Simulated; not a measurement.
# AlGaHO (quartet): inputs that go wrong

3 inputs are run for AlGaHO (quartet) as typed; the log has to tell whether the result can be used and what must change.

Computed with an electronic-structure code, Gaussian basis. Level: the settings change from run to run.

26 further runs of the same task are left out: 5 for a known fault of the program, 13 that didn't finish, 8 set aside as unsound or not needed. Runs told in other sessions of the task aren't counted.

### 1 The system

The geometry is a PBE0/def2-TZVP stationary point (not a proven minimum). No spin-orbit coupling is included. The filled d shell of Ga may be among the frozen orbitals whatever the setting's name suggests.

4 atoms, charge 0, spin multiplicity 4.

Atoms are counted from 1 here; the program's logs count them from 0.

Bond lengths: Al1–Ga2 2.392 Å, Al1–H4 1.590 Å, Ga2–O3 1.833 Å. Angles: Ga2–Al1–H4 122.6°, Al1–Ga2–O3 162.4°.

### 2 Try 1

Input file in.yaml:

```yaml
crystal:
  periodic: [false, false, false]
  atoms:
    - {symbol: Al, position_ang: [0.000000, -0.205088, 2.032524]}
    - {symbol: Ga, position_ang: [0.000000, 0.111802, -0.338783]}
    - {symbol: O, position_ang: [0.000000, -0.204871, -2.144071]}
    - {symbol: H, position_ang: [0.000000, 1.008195, 3.059873]}
basis:
  gaussian: {orbitals: 6-31G, fitting: {mean_field: def2-universal-jkfit}}
correlation: {method: fic_mrcisd_q, electrons: outside_noble_gas, active_space: {window: {electrons: 5, orbitals: 5}}}
scf: {omitted_lower_state_checks: [cluster_reference]}
magnetization: {spin_polarized: true, initial_magnetization: 3}
```

Run with:

```
$ dft run in.yaml --threads 1 --pin off --events-out ev --progress --plain --max-ram 2393MiB
```

Standard output:

```text
Error: invalid value for `correlation.active_space`: it starts from restricted Hartree–Fock orbitals; set hamiltonian.xc: hf without magnetization.spin_polarized
```

Wall time 0.03 s (1 thread of Arm Neoverse V2, shared host).

What is wrong: The run was refused. An active space is asked on unrestricted orbitals. To mend it, drop spin_polarized: true.

### 3 Try 2

Input file in.yaml:

```yaml
crystal:
  periodic: [false, false, false]
  atoms:
    - {symbol: Al, position_ang: [0.000000, -0.205088, 2.032524]}
    - {symbol: Ga, position_ang: [0.000000, 0.111802, -0.338783]}
    - {symbol: O, position_ang: [0.000000, -0.204871, -2.144071]}
    - {symbol: H, position_ang: [0.000000, 1.008195, 3.059873]}
basis:
  gaussian: {orbitals: STO-3G}
magnetization: {spin_polarized: false, initial_magnetization: 3}
correlation: {active_space: {window: {electrons: 5, orbitals: 5}, states: [{multiplicity: 4, irrep: E1u, weights: [1]}]}}
```

Launched as before.

Standard output:

```text
Functional definition: HF
  name "HF"
  cite "Fock, Z. Phys. 61, 126 (1930) doi:10.1007/BF01340294"
  parent pbe
  exchange = exact_x
  correlation = 0
the irreps are read with x along [0.000, 1.000, 0.000], y along [0.000, 0.000, 1.000] and z along [1.000, 0.000, 0.000] of the geometry given
480 factors; integrals over basis functions are off by at most 4.3e-8 eV
mean field evaluation 1: about -60236.9194 eV, gradient 5.2e1 eV
mean field evaluation 2: about -60236.9618 eV, gradient 5.2e1 eV
mean field evaluation 4: about -60246.5538 eV, gradient 2.0e1 eV
mean field evaluation 8: about -60250.9598 eV, gradient 1.5e0 eV
mean field evaluation 16: about -60253.8717 eV, gradient 3.2e0 eV
mean field evaluation 32: about -60254.4591 eV, gradient 1.8e-2 eV
mean field evaluation 64: about -60253.9811 eV, gradient 3.4e-1 eV
mean field evaluation 96: about -60254.2383 eV, gradient 4.6e-1 eV
mean field evaluation 128: about -60254.7358 eV, gradient 1.5e-1 eV
mean field evaluation 160: about -60254.0624 eV, gradient 1.1e-5 eV
mean field evaluation 192: about -60246.8700 eV, gradient 3.4e0 eV
mean field evaluation 224: about -60254.6958 eV, gradient 6.8e-2 eV
mean field evaluation 256: about -60251.8074 eV, gradient 3.9e0 eV
mean field evaluation 288: about -60251.0894 eV, gradient 2.5e-1 eV
mean field evaluation 320: about -60251.0671 eV, gradient 3.1e-1 eV
mean field evaluation 352: about -60254.4581 eV, gradient 7.7e-3 eV
mean field -60254.74052305 eV, -2214.3208720920 hartree, gradient 6.0e-6 eV, S^2 3.750000; 19 other end points of the search recorded, 0 dependent functions left out
reference -60254.74052305 eV, -2214.3208720920 hartree; 28, 25 occupied and 5, 8 virtual orbitals, 480 factors
Error: the irrep E1u is not accepted for these orbitals, which take A', A'', or 1 to 2
```

It took 7 s on 1 thread of Arm Neoverse V2, shared host.

**Diagnosis.** The run stopped with an error. The symmetry label isn't among those of the (sub)group in which the program labels its orbitals. Fix: name an irrep that the log lists.

### 4 Try 3

Input file in.yaml:

```yaml
crystal:
  periodic: [false, false, false]
  atoms:
    - {symbol: Al, position_ang: [0.000000, -0.205088, 2.032524]}
    - {symbol: Ga, position_ang: [0.000000, 0.111802, -0.338783]}
    - {symbol: O, position_ang: [0.000000, -0.204871, -2.144071]}
    - {symbol: H, position_ang: [0.000000, 1.008195, 3.059873]}
basis:
  gaussian: {orbitals: cc-pVDZ, fitting: {mean_field: def2-universal-jkfit}}
magnetization: {spin_polarized: true, initial_magnetization: 3}
correlation: {method: ccsd_t, electrons: outside_noble_gas}
scf: {lower_state_search: full}
scf: {max_iter: 3}
```

The command is unchanged.

Standard output:

```text
Error: YAML parse error: error: line 13 column 1: duplicate mapping key: scf, set DuplicateKeyPolicy in Options if acceptable
  --> <input>:13:1
   |
11 | correlation: {method: ccsd_t, electrons: outside_noble_gas}
12 | scf: {lower_state_search: full}
13 | scf: {max_iter: 3}
   | ^ duplicate mapping key: scf, set DuplicateKeyPolicy in Options if acceptable
```

Run time: 0.03 s. Hardware: 1 thread of Arm Neoverse V2, shared host.

Diagnosis: Nothing was computed: the input was turned down at the start. It says: «line 13 column 1: duplicate mapping key: scf, set DuplicateKeyPolicy in Options if acceptable» The same key is given twice at one level. Fix: keep one of the two, with both settings in it.

### 5 How the runs ended

```tsv
try	level	ended	cause	time
1	MRCISD+Q(5,5)/6-31G	refused	an active space is asked on unrestricted orbitals	0.03 s
2	CASSCF(5,5)/STO-3G	stopped by an error	the symmetry label isn't among those of the (sub)group in which the program labels its orbitals	7 s
3	CCSD(T) on UHF/cc-pVDZ	refused	the same key is given twice at one level	0.03 s
```

2 refused, 1 stopped by an error.
